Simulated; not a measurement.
# BaCu: a trial structure relaxed

Where does BaCu go from the start given, structure listed in a database for this formula (P6_3/mmc, No. 194)?

Method: DFT PBE, scalar-relativistic, plane waves, PAW.

1 further run of the same task is left out (it didn't finish).

## (1) The starting structure

Symmetry: P6_3/mmc, No. 194, hexagonal system. Conventional cell: a = 4.435 Å, b = 4.435 Å, c = 16.861 Å, α = 90.00°, β = 90.00°, γ = 120.00°. Ba (site symmetry 3m) has 6 Cu at 3.33 Å as nearest neighbours. Cu (site symmetry -6m2) is surrounded by 3 Cu at 2.56 Å.

Structure file:

```
CELL_PARAMETERS angstrom
4.43488 0.00000 0.00000
-2.21744 3.84072 0.00000
0.00000 0.00000 16.86085
ATOMIC_POSITIONS crystal
Ba 0.33333 0.66667 0.37623
Ba 0.66667 0.33333 0.87623
Ba 0.66667 0.33333 0.62377
Ba 0.33333 0.66667 0.12377
Cu 0.66667 0.33333 0.25000
Cu 0.33333 0.66667 0.75000
Cu 0.00000 0.00000 0.75000
Cu 0.00000 0.00000 0.25000
```

## (2) Probe: one point at the start

Contents of input.yaml:

```yaml
crystal:
  lattice:
    - [4.4348778897, 0.0, 0.0]
    - [-2.2174389448, 3.8407169151, 0.0]
    - [0.0, 0.0, 16.86084828]
  atoms:
    - { symbol: Ba, position: [0.33333333, 0.66666667, 0.37622791] }
    - { symbol: Ba, position: [0.66666667, 0.33333333, 0.87622791] }
    - { symbol: Ba, position: [0.66666667, 0.33333333, 0.62377209] }
    - { symbol: Ba, position: [0.33333333, 0.66666667, 0.12377209] }
    - { symbol: Cu, position: [0.66666667, 0.33333333, 0.25] }
    - { symbol: Cu, position: [0.33333333, 0.66666667, 0.75] }
    - { symbol: Cu, position: [0.0, 0.0, 0.75] }
    - { symbol: Cu, position: [0.0, 0.0, 0.25] }
basis:
  ecutwfc: 420
kpoints:
  mp_grid: { grid: [6, 6, 1] }
hamiltonian:
  xc: pbe
scf:
  occupations: { method: gaussian, width: 0.1 }
  lower_state_search: "off"
output:
  forces: true
  stress: true
  eigenvalues: true
```

Started as:

```console
$ dft run input.yaml --threads 1 --pin off --max-ram 2560MiB --backend cpu --events-out ev --progress --plain --runs-dir out
```

Output, cut to the lines that bear on the results:

```text
Warning: RAYON_NUM_THREADS=1 ignored (pool sized by the plan → 1); use --threads N
[...]
Pseudopotentials: kind: paw
Pseudopotential: Ba, paw, valence charge 10, recommended cutoff 420 eV (normal), Ba.paw
Pseudopotential: Cu, paw, valence charge 19, recommended cutoff 420 eV (normal), Cu.paw
Functional definition: PBE
[...]
Crystal: 8 atoms, lattice volume = 287.193 Å³
Basis set: ecut = 420 eV, 5631 PW (Γ), exchange–correlation on 60×60×240 points (8 copies of the dense FFT grid, shifted against one another)
Bands: 70, of which v1, the nominal top of the filled ones, is band 58 counted from 1 (57 counted from 0)
Symmetry: 24 space group operations
Space group: P63/mmc (ITA 194), of the structure as read, at distance tolerance 6.6e-5 Å
k-points: 7 of 36
[...]
SCF iter   1: F=—  HF=-50299.587792 eV  |F-HF|=—  |Δ(HF+E_count)|=         —  Δρ=2.06e-3  dr2=4.36e-2  ethr=1.77e-3  ⟨swp⟩=11.6  Hψ=2567  notcnv=0
[...]
SCF iter   9: F=-50299.580613 eV  HF=-50299.580613 eV  |F-HF|=4.40e-8  |Δ(HF+E_count)|=   4.10e-8  Δρ=3.60e-6  dr2=4.44e-8  ethr=8.62e-11  ⟨swp⟩=9.9  Hψ=2137  notcnv=0
[...]
SCF converged after 9 iterations
Free energy (F): -50299.580613 eV
[...]
E sigma→0 (E₀):  -50299.575208 eV
Entropy (-TS):   -0.010810 eV (-1.351 meV/atom)
Fermi energy:    7.906281 eV
[...]
--- Forces (eV/Å), atoms counted from 1 ---
  atom   1  Ba    -0.00000000    -0.00000000    -0.04653739
  atom   2  Ba     0.00000000     0.00000000    -0.04653739
  atom   3  Ba     0.00000000     0.00000000     0.04653739
  atom   4  Ba    -0.00000000    -0.00000000     0.04653739
  atom   5  Cu    -0.00000000     0.00000000     0.00000000
  atom   6  Cu     0.00000000    -0.00000000     0.00000000
  atom   7  Cu    -0.00000000     0.00000000     0.00000000
  atom   8  Cu     0.00000000    -0.00000000     0.00000000
[...]
--- Stress (GPa, compression-positive) ---
        0.447660      -0.000000       0.000000
       -0.000000       0.447660       0.000000
        0.000000       0.000000      -0.585674
  P = ⅓ Tr σ = 0.1032 GPa (1.032 kbar)
--- Band table (eV; the first three rows and the last of 7) ---
[...]
```

It took 9.1 s on 1 thread of Arm Neoverse V1, shared host; peak memory 0.53 GiB.

The probe gives pressure 0.1 GPa, largest force 0.05 eV/Å, gap on this mesh none (metal). The gap decides the next run's mesh: 12×12×4 points.

## (3) The relaxation

input.yaml, as its differences from that of step 2:

```diff
@@ -17,3 +17,3 @@
 kpoints:
-  mp_grid: { grid: [6, 6, 1] }
+  mp_grid: { grid: [12, 12, 4] }
 hamiltonian:
@@ -22,3 +22,2 @@
   occupations: { method: gaussian, width: 0.1 }
-  lower_state_search: "off"
 output:
@@ -27 +26,6 @@
   eigenvalues: true
+relax:
+  adjacent_minimum: "off"
+  f_tol: 0.01
+  max_steps: 80
+  cell: { stress_tol: 0.05 }
```

Started as:

```console
$ dft run input.yaml --threads 1 --pin off --max-ram 2560MiB --backend cpu --events-out ev --progress --plain --runs-dir out
```

Output, cut to the lines that bear on the results:

```text
Warning: RAYON_NUM_THREADS=1 ignored (pool sized by the plan → 1); use --threads N
[...]
[... 4 set-up lines as earlier in the session ...]
[...]
Crystal: 8 atoms, lattice volume = 287.193 Å³
Basis set: ecut = 420 eV, 5631 PW (Γ), exchange–correlation on 60×60×240 points (8 copies of the dense FFT grid, shifted against one another)
Bands: 70, of which v1, the nominal top of the filled ones, is band 58 counted from 1 (57 counted from 0)
[... 2 set-up lines as earlier in the session ...]
k-points: 57 of 576
[...]
SCF iter   1: F=—  HF=-50299.520629 eV  |F-HF|=—  |Δ(HF+E_count)|=         —  Δρ=1.75e-3  dr2=2.48e-2  ethr=1.77e-3  ⟨swp⟩=10.6  Hψ=20486  notcnv=0
[...]
  F+E_penalty+E_count = -50299.53718586 eV   max|allowed force component| = 6.956e-3 eV/Å   (the final SCF, on the basis selected at the relaxed cell)
  cell:  # Å, volume = 287.6206 Å³
    - [4.485982012769472, -2.9200228889143364e-11, 0.0]
    - [-2.242991006359448, 3.884974383993011, 0.0]
    - [0.0, 0.0, 16.503432615218227]
  atoms:
    - { symbol: Ba, position: [0.33333333333333337, 0.6666666666666666, 0.37537482534394323] }
    - { symbol: Ba, position: [0.6666666666666669, 0.3333333333333333, 0.8753748253439432] }
    - { symbol: Ba, position: [0.6666666666666669, 0.3333333333333333, 0.624625174656057] }
    - { symbol: Ba, position: [0.33333333333333337, 0.6666666666666666, 0.12462517465605687] }
    - { symbol: Cu, position: [0.6666666666666669, 0.3333333333333333, 0.25000000000000006] }
    - { symbol: Cu, position: [0.33333333333333337, 0.6666666666666666, 0.7500000000000001] }
    - { symbol: Cu, position: [-2.375099662667847e-34, -1.9274508867380473e-34, 0.7500000000000001] }
    - { symbol: Cu, position: [-2.022797969936146e-34, 2.2513044232270846e-34, 0.25000000000000006] }
```

Wall time 6.1 min (1 thread of Arm Neoverse V1, shared host); peak memory 1 GiB.

Step by step:

```
step  E - E(step 1) (eV/cell)  largest force component (eV/Å)  pressure (GPa)  volume (Å³)
   1                   0.0000                          0.0851            0.02       287.19
   2                  -0.0140                          0.0087            0.04       288.86
   3                  -0.0187                          0.0070            0.03       287.62
   4                  -0.0187                          0.0070            0.03       287.62
```

Step 1 is the start. Step 4 repeats the geometry before it on a plane-wave basis chosen anew for that cell, so its energy need not be comparable with the rows above.

|  | before | after | change |
| --- | --- | --- | --- |
| a (Å) | 4.435 | 4.486 | +1.2 % |
| b (Å) | 4.435 | 4.486 | +1.2 % |
| c (Å) | 16.861 | 16.503 | -2.1 % |
| volume (Å³/atom) | 35.90 | 35.95 | +0.1 % |
| shortest distance (Å) | 2.560 | 2.590 | +1.2 % |
| space group (0.01 Å) | P6_3/mmc | P6_3/mmc | same |

Forces and stress were held to the start's 24 operations: a distortion of lower symmetry was not tested.

## (4) Results

Formation energies count from the elements, computed with the same settings in runs not shown here.

```
                          quantity                                                                        value
                              cell  a = 4.486 Å, b = 4.486 Å, c = 16.503 Å, α = 90.00°, β = 90.00°, γ = 120.00°
                       space group                                                           P6_3/mmc (No. 194)
                            volume                                                                35.95 Å³/atom
                   gap on the mesh                                                                 none (metal)
formation energy from the elements                                                               -0.084 eV/atom
```

**Reading.** The space group stayed P6_3/mmc, and from the first guess the volume went from 35.90 to 35.95 Å³/atom. With -0.08 eV/atom it lies under the elements, which doesn't yet make it stable against other compounds of them.
